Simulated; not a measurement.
**BiRh: response to strain**

Aim: deform BiRh (equal xx and yy strain of -2 %) and compute stress, forces and field gradients with LAPW, PAW and all-electron datasets made for the crystal.

Program: an electronic-structure code. Level of theory: DFT LDA, scalar-relativistic. These are calculated values, not measurements.

## Step 1: The structure to begin with

It takes space group P6_3/mmc (No. 194, hexagonal). Conventional cell: a = 4.094 Å, b = 4.094 Å, c = 5.663 Å, α = 90.00°, β = 90.00°, γ = 120.00°. Around Bi (site symmetry -6m2) lie 6 Rh at 2.76 Å. Around Rh (site symmetry -3m) lie 6 Bi at 2.76 Å and 2 Rh at 2.83 Å.

Coordinates:

```
Bi Rh
1.0
     4.09400    0.00000    0.00000
    -2.04700    3.54551    0.00000
     0.00000    0.00000    5.66300
Bi Rh
2 2
Direct
  0.33333 0.66667 0.25000
  0.66667 0.33333 0.75000
  0.00000 0.00000 0.00000
  0.00000 0.00000 0.50000
```

Atoms are numbered in the order of the input: Bi1, Bi2, Rh3, Rh4.

## Step 2: After the deformation

Space group P6_3/mmc before, P6_3/mmc after.

## Step 3: LAPW, all electrons

input.yaml reads:

```yaml
crystal:
  lattice:
    - [4.0121208474, 0.0, 0.0]
    - [-2.0060604236, 3.4745985769, 0.0]
    - [0.0, 0.0, 5.663]
  atoms:
    - { symbol: Bi, position: [0.3333333333, 0.6666666667, 0.25] }
    - { symbol: Bi, position: [0.6666666667, 0.3333333333, 0.75] }
    - { symbol: Rh, position: [0.0, 0.0, 0.0] }
    - { symbol: Rh, position: [0.0, 0.0, 0.5] }
kpoints:
  mp_grid: { grid: [12, 12, 7] }
  band_path:
    path:
      - [0.0, 0.0, 0.0]
      - [0.5, 0.0, 0.0]
      - [0.3333333333, 0.3333333333, 0.0]
      - [0.0, 0.0, 0.0]
      - [0.0, 0.0, 0.5]
      - [0.5, 0.0, 0.5]
      - [0.3333333333, 0.3333333333, 0.5]
      - [0.0, 0.0, 0.5]
      - [0.5, 0.0, 0.5]
    npoints: 5
scf:
  occupations: { method: fermi_dirac, width: 0.03 }
hamiltonian:
  xc: lda
  pseudopotentials: { kind: all_electron, lapw: { basis_error: 0.001 } }
output:
  forces: true
  stress: true
  eigenvalues: true
```

Command:

```console
dft run input.yaml --threads 1 --pin off --max-ram 4096MiB --backend cpu --events-out ev --progress --plain --runs-dir out
```

The log of the run, cut to the lines that bear on the results:

```text
LAPW: plane waves up to 8.560 Å⁻¹, error target 1.0e-3 eV per atom; small_component_spin mean_spin; Rh in spheres of 1.339 Å, 27 of its electrons in bands, Dirac shells []; Bi in spheres of 1.376 Å, 37 of its electrons in bands, Dirac shells []
[...]
Pseudopotentials: kind: all_electron
Pseudopotential: Bi, LAPW, valence charge 37, Koelling and Harmon's equation, gaussian nucleus
Pseudopotential: Rh, LAPW, valence charge 27, Koelling and Harmon's equation, gaussian nucleus
Functional definition: SPW92
[...]
Crystal: 4 atoms, lattice volume = 78.945 Å³
Basis set: ecut = 279.1579024519212 eV, 843 PW (Γ), exchange–correlation at level 2
Bands: 77, of which v1, the nominal top of the filled ones, is band 64 counted from 1 (63 counted from 0)
Symmetry: 24 space group operations
Space group: P63/mmc (ITA 194), of the structure as read, at distance tolerance 4.3e-5 Å
k-points: 76 of 1008
[...]
SCF iter   1: F=—  HF=-1430918.461458 eV  |F-HF|=—  |Δ(HF+E_count)|=         —  Δρ=2.10e-2  dr2=4.92e-1  ethr=3.84e-4  ⟨swp⟩=2.8  Hψ=35278  notcnv=0
[...]
the basis was enlarged: its passes take 474.7 KiB over the memory plan, 1 of 1 planned eigensolver slots
[...]
SCF iter   7: F=-1430918.062002 eV  HF=-1430918.062002 eV  |F-HF|=3.03e-9  |Δ(HF+E_count)|=   6.96e-8  Δρ=9.98e-6  dr2=4.70e-8  ethr=7.94e-10  ⟨swp⟩=2.0  Hψ=16661  notcnv=0
[...]
NSCF: frozen V_eff on 41 k-points
SCF converged after 7 iterations
Free energy (F): -1430918.062002 eV
[...]
E sigma→0 (E₀):  -1430918.057464 eV
Entropy (-TS):   -0.009076 eV (-2.269 meV/atom)
Fermi energy:    20.980420 eV
[...]
--- Forces (eV/Å), atoms counted from 1 ---
  atom   1  Bi     0.00000000    -0.00000000     0.00000000
  atom   2  Bi    -0.00000000     0.00000000     0.00000000
  atom   3  Rh     0.00000000    -0.00000000    -0.00000000
  atom   4  Rh     0.00000000     0.00000000     0.00000000
[...]
--- Stress (GPa, compression-positive) ---
        4.159785       0.000000       0.000000
       -0.000000       4.159785       0.000000
        0.000000       0.000000       0.653678
  P = ⅓ Tr σ = 2.9911 GPa (29.911 kbar)
--- Band table (eV; the first three rows and the last of 76) ---
[...]
```

Run time: 85 s. Hardware: 1 thread of Intel Xeon Platinum 8488C (Sapphire Rapids), shared host; peak memory 1.1 GiB.

Read from it: pressure 2.99 GPa; no gap.

## Step 4: PAW with frozen cores

input.yaml reads:

```yaml
crystal:
  lattice:
    - [4.0121208474, 0.0, 0.0]
    - [-2.0060604236, 3.4745985769, 0.0]
    - [0.0, 0.0, 5.663]
  atoms:
    - { symbol: Bi, position: [0.3333333333, 0.6666666667, 0.25] }
    - { symbol: Bi, position: [0.6666666667, 0.3333333333, 0.75] }
    - { symbol: Rh, position: [0.0, 0.0, 0.0] }
    - { symbol: Rh, position: [0.0, 0.0, 0.5] }
kpoints:
  mp_grid: { grid: [12, 12, 7] }
scf:
  occupations: { method: fermi_dirac, width: 0.03 }
hamiltonian:
  xc: lda
  pseudopotentials: { kind: paw }
output:
  forces: true
  stress: true
  eigenvalues: true
  efg: { contact_densities: true }
```

Command:

```console
dft run input.yaml --threads 1 --pin off --max-ram 4096MiB --backend cpu --events-out ev --progress --plain --runs-dir out
```

The log of the run, cut to the lines that bear on the results:

```text
Rh, Bi: output.efg is read without spin–orbit coupling, which moves field gradients at and beside such atoms by some per cent and up to a factor of two; PAW files take it under magnetization.noncollinear and magnetization.spin_orbit
[...]
Pseudopotentials: kind: paw
Pseudopotential: Bi, paw, valence charge 15, recommended cutoff 420 eV (normal)
Pseudopotential: Rh, paw, valence charge 17, recommended cutoff 420 eV (normal)
[... 1 set-up line as earlier in the session ...]
[...]
Crystal: 4 atoms, lattice volume = 78.945 Å³
Basis set: ecut = 420 eV, 1543 PW (Γ)
Bands: 39, of which v1, the nominal top of the filled ones, is band 32 counted from 1 (31 counted from 0)
[... 2 set-up lines as earlier in the session ...]
k-points: 76 of 1008
[...]
--- Stress (GPa, compression-positive) ---
        4.131668       0.000000       0.000000
        0.000000       4.131668       0.000000
        0.000000       0.000000       0.629181
  P = ⅓ Tr σ = 2.9642 GPa (29.642 kbar)
--- PAW observables at the nuclei: V_zz in 10²¹ V/m², potentials from the cell's mean, atoms counted from 1 ---
  atom   1  Bi V_zz =   +17.856646   η = 0.0000   by run symmetry: allowed
            electrostatic potential = -17838.536154 V   contact ρ = 17837161.102805 e/Å³
  atom   2  Bi V_zz =   +17.856646   η = 0.0000   by run symmetry: allowed
            electrostatic potential = -17838.536154 V   contact ρ = 17837161.102805 e/Å³
  atom   3  Rh V_zz =    -1.873443   η = 0.0000   by run symmetry: allowed
            electrostatic potential = -7027.152854 V   contact ρ = 786592.069811 e/Å³
  atom   4  Rh V_zz =    -1.873443   η = 0.0000   by run symmetry: allowed
            electrostatic potential = -7027.152854 V   contact ρ = 786592.069811 e/Å³
--- Band table (eV; the first three rows and the last of 76) ---
[...]
```

Run time: 8.1 s. Hardware: 1 thread of Intel Xeon Platinum 8488C (Sapphire Rapids), shared host; peak memory 0.57 GiB.

Result: pressure 2.96 GPa; no gap; Vzz Bi1 17.86 (η = 0.00), Rh3 -1.87 (η = 0.00) (10²¹ V/m²).

## Step 5: Datasets made for this crystal

Edit input.yaml of step 4 so:

```diff
@@ -16,3 +16,3 @@
   xc: lda
-  pseudopotentials: { kind: paw }
+  pseudopotentials: { kind: all_electron, datasets: crystal }
 output:
```

Command:

```console
dft run input.yaml --threads 1 --pin off --max-ram 4096MiB --backend cpu --events-out ev --progress --plain --runs-dir out
```

The log of the run, cut to the lines that bear on the results:

```text
[...]
Rh, Bi: output.efg is read without spin–orbit coupling, which moves field gradients at and beside such atoms by some per cent and up to a factor of two; PAW files take it under magnetization.noncollinear and magnetization.spin_orbit
[...]
[... 1 set-up line as earlier in the session ...]
Pseudopotential: Bi, paw, valence charge 23, recommended cutoff 280 eV (normal), Koelling and Harmon's equation, gaussian nucleus
Pseudopotential: Rh, paw, valence charge 17, recommended cutoff 280 eV (normal), Koelling and Harmon's equation, gaussian nucleus
[... 1 set-up line as earlier in the session ...]
[...]
Crystal: 4 atoms, lattice volume = 78.945 Å³
Basis set: ecut = 280 eV, 879 PW (Γ)
Bands: 39, of which v1, the nominal top of the filled ones, is band 32 counted from 1 (31 counted from 0)
[... 2 set-up lines as earlier in the session ...]
[...]
        4.158135       0.000000       0.000000
        0.000000       4.158135       0.000000
        0.000000       0.000000       0.652088
  P = ⅓ Tr σ = 2.9895 GPa (29.895 kbar)
  It holds what live shells' own plane waves past their cutoff add
--- PAW observables at the nuclei: V_zz in 10²¹ V/m², potentials from the cell's mean, atoms counted from 1 ---
  atom   1  Bi V_zz =   +17.699168   η = 0.0000   by run symmetry: allowed
            electrostatic potential = -17831.468550 V   contact ρ = 17823987.174400 e/Å³
  atom   2  Bi V_zz =   +17.699168   η = 0.0000   by run symmetry: allowed
            electrostatic potential = -17831.468550 V   contact ρ = 17823987.174400 e/Å³
  atom   3  Rh V_zz =    -1.979224   η = 0.0000   by run symmetry: allowed
            electrostatic potential = -7022.984748 V   contact ρ = 786604.149999 e/Å³
  atom   4  Rh V_zz =    -1.979224   η = 0.0000   by run symmetry: allowed
            electrostatic potential = -7022.984748 V   contact ρ = 786604.149999 e/Å³
--- Band table (eV; the first three rows and the last of 76) ---
[...]
```

It took 54 s on 1 thread of Intel Xeon Platinum 8488C (Sapphire Rapids), shared host; peak memory 1.6 GiB.

This run gives: pressure 2.99 GPa; no gap; Vzz Bi1 17.70 (η = 0.00), Rh3 -1.98 (η = 0.00) (10²¹ V/m²).

## Step 6: Stress and forces compared

Stress (GPa, compression positive):

| method | xx | yy | zz | yz | xz | xy |
| --- | --- | --- | --- | --- | --- | --- |
| LAPW | 4.16 | 4.16 | 0.65 | 0.00 | 0.00 | 0.00 |
| PAW | 4.13 | 4.13 | 0.63 | 0.00 | 0.00 | 0.00 |
| crystal datasets | 4.16 | 4.16 | 0.65 | 0.00 | 0.00 | 0.00 |

```
          method  pressure (GPa)  Vzz Bi1 (10²¹ V/m²)  Vzz Rh3 (10²¹ V/m²)  SCF cycles, by the record's count
            LAPW            2.99                    –                    –                                  7
             PAW            2.96                17.86                -1.87                                  6
crystal datasets            2.99                17.70                -1.98                                 11
```

## Step 7: Results

| quantity | value |
| --- | --- |
| pressure | LAPW 2.99, PAW 2.96, crystal datasets 2.99 GPa |
| largest shear or deviatoric stress (LAPW) | 2.34 GPa |

In words: The largest part of the stress beyond the pressure is 2.34 GPa in size, in the zz component; the atoms are carried along and not relaxed. No run of the undeformed cell stands beside it, so pressure and stress hold what the given cell had before the change, as far as its symmetry allows. PAW: stress within 0.03 GPa of LAPW. Crystal datasets: stress within 0.01 GPa of LAPW. Spin-orbit coupling is left out, though the cell holds Bi; in elements this heavy it can shift bands and gaps by tenths of an eV.
